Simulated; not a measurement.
# InAg (Pm-3m) in the unnamed code: notebook

Runs on InAg. Level: HSE06. Tasks: single point, equation of state.

All numbers are computed with the unnamed code; they aren't measurements. Logs are shortened: lines on timing, memory, paths and dates and some standing lists are left out, and cuts for length are marked.

## 1. The crystal as given

The structure is cubic, space group Pm-3m (No. 221). The conventional cell has a = 3.465 Å, b = 3.465 Å, c = 3.465 Å, α = 90.00°, β = 90.00°, γ = 90.00°. Around In (site symmetry m-3m) lie 8 Ag at 3.00 Å. Ag (site symmetry m-3m) has 8 In at 3.00 Å as nearest neighbours.

The cell comes from a database or a generator and needn't be the stable form of this composition.

## 2. Single point, HSE06, 19.55 Å³/atom (volume scaled by 0.94)

The input, input:

```
crystal:
  lattice:
    - [3.394058841, 0.0, 0.0]
    - [0.0, 3.394058841, 0.0]
    - [0.0, 0.0, 3.394058841]
  atoms:
    - { symbol: In, position: [0.5, 0.5, 0.5] }
    - { symbol: Ag, position: [0.0, 0.0, 0.0] }
hamiltonian:
  xc: hse06
  pseudopotentials: { kind: paw }
kpoints:
  mp_grid: { grid: [6, 6, 6] }
scf:
  occupations: { method: fermi_dirac, width: 0.05 }
output:
  forces: true
  stress: true
  eigenvalues: true
```

Potentials or basis: unnamed-code PAW.

The program printed:

```text
Warning: output.stress: scf.convergence.dr2_threshold = 1e-7 eV (the SCF's general default) is looser than the 2e-10 eV advised for a printed stress (1e-10 eV for each atom of the cell: 2). What an SCF threshold leaves in a stress goes as its square root, and in the free energy as the threshold itself, and one threshold admits the most on a small cell: of the crystals measured, under no hybrid functional and no lock of the moments, on runs that ended without the residual-converged pass, on stresses that held no estimate of that error, the worst erred by over 100 MPa in a component at 1e-7 eV an atom and by under 5 at 1e-10. Set scf.convergence.dr2_threshold to 2e-10 eV or tighter. The threshold is an SCF's pass mark: one that does not reach it within its budget of iterations ends unconverged, or closes short of it on a stop that the run arms, and scf.convergence.dr2_threshold's page says what that costs each kind of run
Warning: output.stress: scf.exx.energy_threshold = 1e-6 eV is looser than the 2e-8 eV advised for a stress under a hybrid functional (1e-8 eV for each atom of the cell: 2). Every SCF of the exchange loop can meet its threshold on dr2 while the loop round them stops early: no threshold on dr2 bounds what that leaves in the stress. Set scf.exx.energy_threshold to 2e-8 eV or tighter. The threshold is the loop's pass mark: a loop that does not reach it within its budget of cycles ends unconverged, and scf.exx.energy_threshold's page has the law
GPUs: using 1 of 1 available (devices: 1).
Engine: dft, x86_64-unknown-linux-gnu
Pseudopotentials: kind: paw
Pseudopotential: In, paw, valence charge 13, recommended cutoff 420 eV (normal), In.paw
Pseudopotential: Ag, paw, valence charge 19, recommended cutoff 420 eV (normal), Ag.paw
Functional definition: HSE06
  parameter a = 0.25
  parameter omega = 0.11/bohr
  exchange = pbe_x - a*pbe_x_sr(omega) + a*exact_x_sr(omega)
  correlation = pbe_c
device memory: the entry about to start is reckoned to put 0.5 GiB on a device that reports 49.7 GiB free (of which the cap on the GPU budget leaves the run 18.0 GiB)
GPU FFT provider: cuFFT
GPU libraries: cuBLAS 13.8.2, cuFFT 12.4.0, cuSOLVER 12.3.4
Crystal: 2 atoms, lattice volume = 39.098 Å³
Basis set: ecut = 420 eV, 751 PW (Γ), exchange–correlation on 48×48×48 points (8 copies of the dense FFT grid, shifted against one another)
Bands: 20, of which v1, the nominal top of the filled ones, is band 16 counted from 1 (15 counted from 0)
Symmetry: 48 space group operations
Space group: Pm-3m (ITA 221), of the structure as read, at distance tolerance 3.4e-5 Å
k-points: 20 of 216
Non-local potential: In, projectors of the file, l = 0: 2, l = 1: 2, l = 2: 2, l = 3: 2
Non-local potential: Ag, projectors of the file, l = 0: 3, l = 1: 2, l = 2: 2, l = 3: 1
PAW form: soft (Blöchl's): semilocal exchange-correlation on the pseudo side does not see the compensation charge
PAW frozen core: In, regenerated for the run's functional, and the local potential with it (the file was generated under x = pbe(κ = 0.804, μ = 0.2195149727645171), c = pbe(β = 0.06672455060314922))
PAW frozen core: Ag, regenerated for the run's functional, and the local potential with it (the file was generated under x = pbe(κ = 0.804, μ = 0.2195149727645171), c = pbe(β = 0.06672455060314922))
PAW one-centre angular grid: In, 590 points (default); XC on 64 Gauss nodes
PAW one-centre angular grid: Ag, 590 points (default); XC on 96 Gauss nodes
Initial density: superposition of atomic densities (neutral atoms: chi_scale 0, normalization atom), corrected by the library's trained network
Initial wavefunctions: pseudopotential atomic-orbital guess
GPU buffer pool allocated for 13824 grid points (all kernels)
GPU transforms: local potential and band sums: pruned to the plane-wave sphere, on 24×24×24
Functional: x = pbe(κ = 0.804, μ = 0.2195149727645171), c = pbe(β = 0.06672455060314922), warm-up for x = pbe(κ = 0.804, μ = 0.2195149727645171) + 0.25 (exact − pbe) at short range (hse, ω = 0.20786987370883472 Å⁻¹), c = pbe(β = 0.06672455060314922); HSE06 as pw.x's `hse` composes it (authors' and Libxc's form: `xc: wpbeh`)
SCF iter   1: F=—  HF=-13188.263411 eV  |F-HF|=—  |Δ(HF+E_count)|=         —  Δρ=1.76e-3  dr2=1.09e-3  ethr=1.77e-3  ⟨swp⟩=7.2  Hψ=1615  notcnv=0
preconditioner: auto → none  [insulator: Δε(μ)=0.343 eV  Ē_g=14.242 eV  σ=0.050 eV  W_gap=0.56  n_scr=18 (ndim 8)  ℏωp=29.1 eV  f_vac=0.000  D(μ)=1.68/eV (n_scr^D=18)]
SCF iter   2: F=—  HF=-13188.263340 eV  |F-HF|=—  |Δ(HF+E_count)|=   7.10e-5  Δρ=8.13e-4  dr2=1.36e-4  ethr=3.41e-6  ⟨swp⟩=4.5  Hψ=1198  notcnv=0  defer=6
SCF iter   3: F=—  HF=-13188.263336 eV  |F-HF|=—  |Δ(HF+E_count)|=   3.89e-6  Δρ=3.44e-4  dr2=5.41e-5  ethr=4.24e-7  ⟨swp⟩=3.2  Hψ=944  notcnv=0  defer=1
iter 4 solved again at ethr=1.18e-8 eV; its pass at ethr=1.69e-7 eV (dr2=3.78e-6 eV) is discarded
SCF iter   4: F=—  HF=-13188.263330 eV  |F-HF|=—  |Δ(HF+E_count)|=   6.49e-6  Δρ=1.28e-4  dr2=3.78e-6  ethr=1.18e-8  ⟨swp⟩=2.6  Hψ=1586  notcnv=0
SCF iter   5: F=—  HF=-13188.263330 eV  |F-HF|=—  |Δ(HF+E_count)|=   5.02e-7  Δρ=3.82e-5  dr2=1.88e-7  ethr=1.18e-8  ⟨swp⟩=3.0  Hψ=825  notcnv=0
SCF iter   6: F=—  HF=-13188.263330 eV  |F-HF|=—  |Δ(HF+E_count)|=   2.06e-7  Δρ=3.10e-6  dr2=1.45e-9  ethr=5.88e-10  ⟨swp⟩=3.9  Hψ=925  notcnv=0
SCF iter   7: F=-13188.263330 eV  HF=-13188.263330 eV  |F-HF|=2.18e-11  |Δ(HF+E_count)|=   2.54e-9  Δρ=3.68e-7  dr2=1.73e-11  ethr=4.54e-12  ⟨swp⟩=4.0  Hψ=1034  notcnv=0
SCF 1 converged in 7 iterations: F = -13188.263330 eV  dr2 = 1.73e-11
device memory: the entry about to start is reckoned to put 1.1 GiB on a device that reports 50.2 GiB free (of which the cap on the GPU budget leaves the run 18.0 GiB)
GPU FFT provider: cuFFT
GPU libraries: cuBLAS 13.8.2, cuFFT 12.4.0, cuSOLVER 12.3.4
Initial density: handed on by an earlier stage of this run
Initial wavefunctions: those handed on with the density
GPU buffer pool allocated for 13824 grid points (all kernels)
GPU transforms: local potential and band sums: pruned to the plane-wave sphere, on 24×24×24
Functional: x = pbe(κ = 0.804, μ = 0.2195149727645171) + 0.25 (exact − pbe) at short range (hse, ω = 0.20786987370883472 Å⁻¹), c = pbe(β = 0.06672455060314922); HSE06 as pw.x's `hse` composes it (authors' and Libxc's form: `xc: wpbeh`)
Exchange kernel: α = 0.2500, screened, ω = 0.2079 Å⁻¹, Wigner–Seitz truncation, v(0) = 1045.6237 eV·Å³, q-mesh 6×6×6, nearest image of the exchange supercell L = 20.36 Å, pair-density grid 18×18×18, without the augmentation charges, whose exchange is taken in its separable form by FFT convolution over the k-point mesh (sized by the pseudopotential files, 24×24×24 at the most), smooth part of the exact exchange by density-matrix convolution in up to 3.80 GiB of GPU memory as planned if the GPU has room (build and FFT work areas not counted)
Frozen-core exchange: fock
iter 1 solved again at ethr=1.73e-4 eV; its pass at ethr=1.00e-1 eV (dr2=5.54e-2 eV) is discarded
SCF iter   1: F=—  HF=-13195.479354 eV  |F-HF|=—  |Δ(HF+E_count)|=         —  Δρ=1.13e-2  dr2=6.10e-2  ethr=1.73e-4  ⟨swp⟩=4.2  Hψ=1793  notcnv=0
preconditioner: auto → none  [insulator: Δε(μ)=0.167 eV  Ē_g=16.292 eV  σ=0.050 eV  W_gap=0.54  n_scr=18 (ndim 8)  ℏωp=29.1 eV  f_vac=0.000  D(μ)=1.23/eV (n_scr^D=6)]
SCF iter   2: F=—  HF=-13195.465644 eV  |F-HF|=—  |Δ(HF+E_count)|=   1.37e-2  Δρ=6.39e-3  dr2=1.73e-2  ethr=1.73e-4  ⟨swp⟩=3.2  Hψ=1052  notcnv=0
SCF iter   3: F=—  HF=-13195.461891 eV  |F-HF|=—  |Δ(HF+E_count)|=   3.75e-3  Δρ=1.55e-3  dr2=1.25e-3  ethr=3.67e-5  ⟨swp⟩=3.0  Hψ=990  notcnv=0
SCF iter   4: F=—  HF=-13195.468586 eV  |F-HF|=—  |Δ(HF+E_count)|=   6.69e-3  Δρ=1.17e-3  dr2=4.29e-4  ethr=1.45e-6  ⟨swp⟩=4.2  Hψ=1148  notcnv=0
SCF iter   5: F=—  HF=-13195.468481 eV  |F-HF|=—  |Δ(HF+E_count)|=   1.05e-4  Δρ=1.35e-4  dr2=1.17e-5  ethr=1.27e-6  ⟨swp⟩=3.0  Hψ=817  notcnv=0
SCF iter   6: F=-13195.468552 eV  HF=-13195.468553 eV  |F-HF|=1.02e-6  |Δ(HF+E_count)|=   7.17e-5  Δρ=1.00e-4  dr2=2.26e-6  ethr=1.22e-8  ⟨swp⟩=4.4  Hψ=1311  notcnv=0
SCF 2 stopped early in 6 iterations: F = -13195.468552 eV  dr2 = 2.26e-6
hybrid outer 1: dexx = +7.526e-3 eV, tail = 2.20e-5 eV
GPU FFT provider: cuFFT
GPU libraries: cuBLAS 13.8.2, cuFFT 12.4.0, cuSOLVER 12.3.4
GPU buffer pool allocated for 13824 grid points (all kernels)
GPU transforms: local potential and band sums: pruned to the plane-wave sphere, on 24×24×24
Exchange kernel: α = 0.2500, screened, ω = 0.2079 Å⁻¹, Wigner–Seitz truncation, v(0) = 1045.6237 eV·Å³, q-mesh 6×6×6, nearest image of the exchange supercell L = 20.36 Å, pair-density grid 18×18×18, without the augmentation charges, whose exchange is taken in its separable form by FFT convolution over the k-point mesh (sized by the pseudopotential files, 24×24×24 at the most), smooth part of the exact exchange by density-matrix convolution in up to 3.80 GiB of GPU memory as planned if the GPU has room (build and FFT work areas not counted)
Frozen-core exchange: fock
SCF iter   1: F=—  HF=-13195.468535 eV  |F-HF|=—  |Δ(HF+E_count)|=         —  Δρ=5.63e-5  dr2=7.49e-7  ethr=3.44e-7  ⟨swp⟩=4.0  Hψ=924  notcnv=0
preconditioner: auto → none  [insulator: Δε(μ)=0.194 eV  Ē_g=16.204 eV  σ=0.050 eV  W_gap=0.57  n_scr=18 (ndim 8)  ℏωp=29.1 eV  f_vac=0.000  D(μ)=1.16/eV (n_scr^D=6)]
SCF iter   2: F=—  HF=-13195.468535 eV  |F-HF|=—  |Δ(HF+E_count)|=   1.50e-7  Δρ=2.61e-5  dr2=1.11e-7  ethr=1.85e-9  ⟨swp⟩=4.0  Hψ=1061  notcnv=0
SCF iter   3: F=—  HF=-13195.468535 eV  |F-HF|=—  |Δ(HF+E_count)|=   1.71e-7  Δρ=1.15e-5  dr2=3.11e-8  ethr=2.88e-10  ⟨swp⟩=4.8  Hψ=1010  notcnv=0  defer=1
SCF iter   4: F=-13195.468535 eV  HF=-13195.468535 eV  |F-HF|=3.78e-10  |Δ(HF+E_count)|=   9.72e-9  Δρ=1.46e-6  dr2=7.11e-10  ethr=9.10e-11  ⟨swp⟩=3.2  Hψ=870  notcnv=0
SCF 3 converged in 4 iterations: F = -13195.468535 eV  dr2 = 7.11e-10
  Residual-converged pass: ⟨swp⟩=3.0  Hψ=802  notcnv=0  max |occ|·‖R‖ = 2.4e-6 eV (tolerance 2.4e-6 eV)  dr2=7.16e-10  dr2_onsite=1.53e-10  max |Δocc| = 2.4e-12
hybrid outer 2: dexx = +2.786e-7 eV, tail = 1.36e-8 eV, Δε = 2.86e-3 eV (about 8.32e-5 eV left of the loop's levels)
hybrid SCF converged: 2 outer / 10 inner (+7 warm-up), last move |dexx| = 2.79e-7 eV, tail = 1.36e-8 eV
Stability not checked: this state was not tested for a lower state beside it, because the functional holds exact exchange (a hybrid, or Hartree-Fock), whose exchange loop this test does not read (fock_operator; see scf.lower_state_search)
Free energy (F): -13195.468535 eV
Frozen-core exchange: fock
Harris-Foulkes:  -13195.468535 eV  (|F-HF|=3.78e-10)
Internal energy: -13195.459912 eV  (E = F + TS)
E sigma→0 (E₀):  -13195.464224 eV
Entropy (-TS):   -0.008623 eV (-4.311 meV/atom)
Fermi energy:    15.233826 eV
--- Per-component energies (eV) ---
  E_band       = -326.348725
  E_kinetic    = 772.737616
  E_local      = -3421.166437  (includes V_loc(G=0)·N_el)
  E_nonlocal   = 447.647673
  E_hartree    = 1502.132928
  E_xc         = -319.399691
  E_vxc        = -266.416184  (∫ρ·V_xc dr)
  E_exx        = -112.105870  (= α·E_x^exact, valence–valence)
  E_paw        = -8034.926803  (= ΣΔE_a)
  E_vpaw       = -639.207193  (= ΣTr[D̂ρ^β])
  E_aug_tail   = 0.000342  (compensation charges beyond the density's cutoff)
  E_ewald      = -4030.312054
  E_core_change = -0.067617  (= ΣΔE_core)
  E_smearing   = -0.008623  (= −TS)
  E_closure    = 0.000000  (closes the sum)
  Σ components = -13195.468535   (vs F -13195.468535, Δ=0.00e0)
--- Forces (eV/Å), atoms counted from 1 ---
  atom   1  In     0.00000000     0.00000000     0.00000000
  atom   2  Ag     0.00000000     0.00000000    -0.00000000
  max |Σ_I F_I| component: 8.41e-29 eV/Å
--- Stress (GPa, compression-positive) ---
        5.280959       0.000000       0.000000
       -0.000000       5.280959       0.000000
        0.000000       0.000000       5.280959
  P = ⅓ Tr σ = 5.2810 GPa (52.810 kbar)
--- Band table (eV; the first three rows and the last of 20) ---
  k-point 0: bands = ["-82.7369", "-44.8880", "-44.8880", "-44.8880", "-2.0657", "-2.0657", "-1.7566", "-1.7566", "-1.7566", "3.8655", "7.9951", "7.9951", "9.0262", "9.0262", "9.0262", "18.7521", "18.7521", "18.7521", "22.9236", "24.2148"]
  k-point 1: bands = ["-82.7368", "-44.8912", "-44.8876", "-44.8876", "-2.0550", "-1.9974", "-1.7776", "-1.7776", "-1.7500", "4.3147", "7.9996", "8.0980", "8.8694", "8.8694", "9.0148", "15.9798", "19.4468", "19.4468", "23.5090", "24.2808"]
  k-point 2: bands = ["-82.7365", "-44.8976", "-44.8869", "-44.8869", "-2.0334", "-1.8612", "-1.8195", "-1.8195", "-1.7369", "5.6223", "8.0087", "8.2124", "8.5834", "8.5834", "8.9920", "12.4038", "21.3092", "21.3092", "24.0441", "24.4595"]
  k-point 19: bands = ["-82.7353", "-44.8995", "-44.8995", "-44.8995", "-1.9700", "-1.9700", "-1.9700", "-1.5908", "-1.5908", "7.5701", "7.5701", "7.5701", "9.3851", "9.3851", "14.2861", "17.6101", "17.6101", "17.6101", "17.8907", "17.8907"]
```

Run time: 27 s. Hardware: 1 × NVIDIA H100 80GB HBM3 with 2 threads of AMD EPYC 7R13 (Zen 3), shared host; peak memory 2.4 GiB.

What came out:

| Property | Result |
| --- | --- |
| Free energy | -13195.4685 eV |
| Pressure | 5.3 GPa |
| Band gap on the k mesh | none (metal or under the smearing width) |

Caveat: the PAW data sets come from PBE, with cores solved anew for the run's functional, which leaves a small shift of forces and pressure; the thresholds are loose for stress.

## 3. Single point, HSE06, 19.97 Å³/atom (volume scaled by 0.96)

Changes to input since step 2:

```diff
@@ -2,5 +2,5 @@
   lattice:
-    - [3.394058841, 0.0, 0.0]
-    - [0.0, 3.394058841, 0.0]
-    - [0.0, 0.0, 3.394058841]
+    - [3.4179614513, 0.0, 0.0]
+    - [0.0, 3.4179614513, 0.0]
+    - [0.0, 0.0, 3.4179614513]
   atoms:
```

Potentials or basis: unnamed-code PAW.

Run time: 21 s. Hardware: 1 × NVIDIA H100 80GB HBM3 with 2 threads of AMD EPYC 7R13 (Zen 3), shared host; peak memory 2.5 GiB.

Results (log left out):

```
Free energy            : -13195.4912 eV
Pressure               : 3.4 GPa
Band gap on the k mesh : none (metal or under the smearing width)
```

Caveat: the PAW data sets come from PBE, with cores solved anew for the run's functional, which leaves a small shift of forces and pressure; the thresholds are loose for stress.

## 4. Single point, HSE06, 20.38 Å³/atom (volume scaled by 0.98)

Changes to input since step 3:

```diff
@@ -2,5 +2,5 @@
   lattice:
-    - [3.4179614513, 0.0, 0.0]
-    - [0.0, 3.4179614513, 0.0]
-    - [0.0, 0.0, 3.4179614513]
+    - [3.4415343442, 0.0, 0.0]
+    - [0.0, 3.4415343442, 0.0]
+    - [0.0, 0.0, 3.4415343442]
   atoms:
@@ -19 +19,5 @@
   eigenvalues: true
+  write_density: true
+  write_potential: true
+  elf: true
+  volumetric_format: npy
```

Wall time 27 s (1 × NVIDIA H100 80GB HBM3 with 2 threads of AMD EPYC 7R13 (Zen 3), shared host); peak memory 2.5 GiB.

Results (log left out):

* Free energy: -13195.5050 eV
* Pressure: 2.0 GPa
* Band gap on the k mesh: none (metal or under the smearing width)

Caveat: the PAW data sets come from PBE, with cores solved anew for the run's functional, which leaves a small shift of forces and pressure; the thresholds are loose for stress.

## 5. Single point, HSE06, 20.80 Å³/atom

The input, input:

```
crystal:
  lattice:
    - [3.46478866, 0.0, 0.0]
    - [0.0, 3.46478866, 0.0]
    - [0.0, 0.0, 3.46478866]
  atoms:
    - { symbol: In, position: [0.5, 0.5, 0.5] }
    - { symbol: Ag, position: [0.0, 0.0, 0.0] }
hamiltonian:
  xc: hse06
  pseudopotentials: { kind: paw }
kpoints:
  mp_grid: { grid: [6, 6, 6] }
scf:
  occupations: { method: fermi_dirac, width: 0.05 }
output:
  forces: true
  stress: true
  eigenvalues: true
```

Wall time 25 s (1 × NVIDIA H100 80GB HBM3 with 2 threads of AMD EPYC 7R13 (Zen 3), shared host); peak memory 2.5 GiB.

Results (log left out):

* Free energy: -13195.5122 eV
* Pressure: 0.8 GPa
* Band gap on the k mesh: none (metal or under the smearing width)

Caveat: the PAW data sets come from PBE, with cores solved anew for the run's functional, which leaves a small shift of forces and pressure; the thresholds are loose for stress.

## 6. Single point, HSE06, 21.21 Å³/atom (volume scaled by 1.02)

Changes to input since step 5:

```diff
@@ -2,5 +2,5 @@
   lattice:
-    - [3.46478866, 0.0, 0.0]
-    - [0.0, 3.46478866, 0.0]
-    - [0.0, 0.0, 3.46478866]
+    - [3.487734949, 0.0, 0.0]
+    - [0.0, 3.487734949, 0.0]
+    - [0.0, 0.0, 3.487734949]
   atoms:
```

Potentials or basis: unnamed-code PAW.

It took 25 s on 1 × NVIDIA H100 80GB HBM3 with 2 threads of AMD EPYC 7R13 (Zen 3), shared host; peak memory 2.5 GiB.

Results (log left out):

```
Free energy            : -13195.5141 eV
Pressure               : -0.1 GPa
Band gap on the k mesh : none (metal or under the smearing width)
```

Caveat: the PAW data sets come from PBE, with cores solved anew for the run's functional, which leaves a small shift of forces and pressure; the thresholds are loose for stress.

## 7. Single point, HSE06, 21.63 Å³/atom (volume scaled by 1.04)

Changes to input since step 6:

```diff
@@ -2,5 +2,5 @@
   lattice:
-    - [3.487734949, 0.0, 0.0]
-    - [0.0, 3.487734949, 0.0]
-    - [0.0, 0.0, 3.487734949]
+    - [3.5103832131, 0.0, 0.0]
+    - [0.0, 3.5103832131, 0.0]
+    - [0.0, 0.0, 3.5103832131]
   atoms:
@@ -19 +19,5 @@
   eigenvalues: true
+  write_density: true
+  write_potential: true
+  elf: true
+  volumetric_format: npy
```

It took 24 s on 1 × NVIDIA H100 80GB HBM3 with 2 threads of AMD EPYC 7R13 (Zen 3), shared host; peak memory 2.5 GiB.

It converged, with:

```
Free energy            : -13195.5111 eV
Pressure               : -1.1 GPa
Band gap on the k mesh : none (metal or under the smearing width)
```

Caveat: the PAW data sets come from PBE, with cores solved anew for the run's functional, which leaves a small shift of forces and pressure; the thresholds are loose for stress.

## 8. Single point, HSE06, 22.04 Å³/atom (volume scaled by 1.06)

Changes to input since step 7:

```diff
@@ -2,5 +2,5 @@
   lattice:
-    - [3.5103832131, 0.0, 0.0]
-    - [0.0, 3.5103832131, 0.0]
-    - [0.0, 0.0, 3.5103832131]
+    - [3.5327429447, 0.0, 0.0]
+    - [0.0, 3.5327429447, 0.0]
+    - [0.0, 0.0, 3.5327429447]
   atoms:
```

It took 19 s on 1 × NVIDIA H100 80GB HBM3 with 2 threads of AMD EPYC 7R13 (Zen 3), shared host; peak memory 2.5 GiB.

It converged, with:

```
Free energy            : -13195.5032 eV
Pressure               : -2.0 GPa
Band gap on the k mesh : none (metal or under the smearing width)
```

Caveat: the PAW data sets come from PBE, with cores solved anew for the run's functional, which leaves a small shift of forces and pressure; the thresholds are loose for stress.

## 9. Equation of state, HSE06

Potentials or basis: unnamed-code PAW.

This step only gathers the single runs of the series.

What came out:

| Item | Value |
| --- | --- |
| Equilibrium volume | 21.13 Å³/atom (rough: see the caveat) |
| Bulk modulus | 49 GPa (rough) |

Energy against volume, from the lowest point:
| volume (Å³/atom) | energy (meV/atom) |
| --- | --- |
| 19.549 | 22.76 |
| 19.965 | 11.45 |
| 20.381 | 4.51 |
| 20.797 | 0.94 |
| 21.213 | 0.00 |
| 21.629 | 1.49 |
| 22.045 | 5.40 |

Caveat: the fit is doubtful: noisy points or a state that changes with volume; the PAW data sets were made with another functional, which shifts forces and pressure a little.
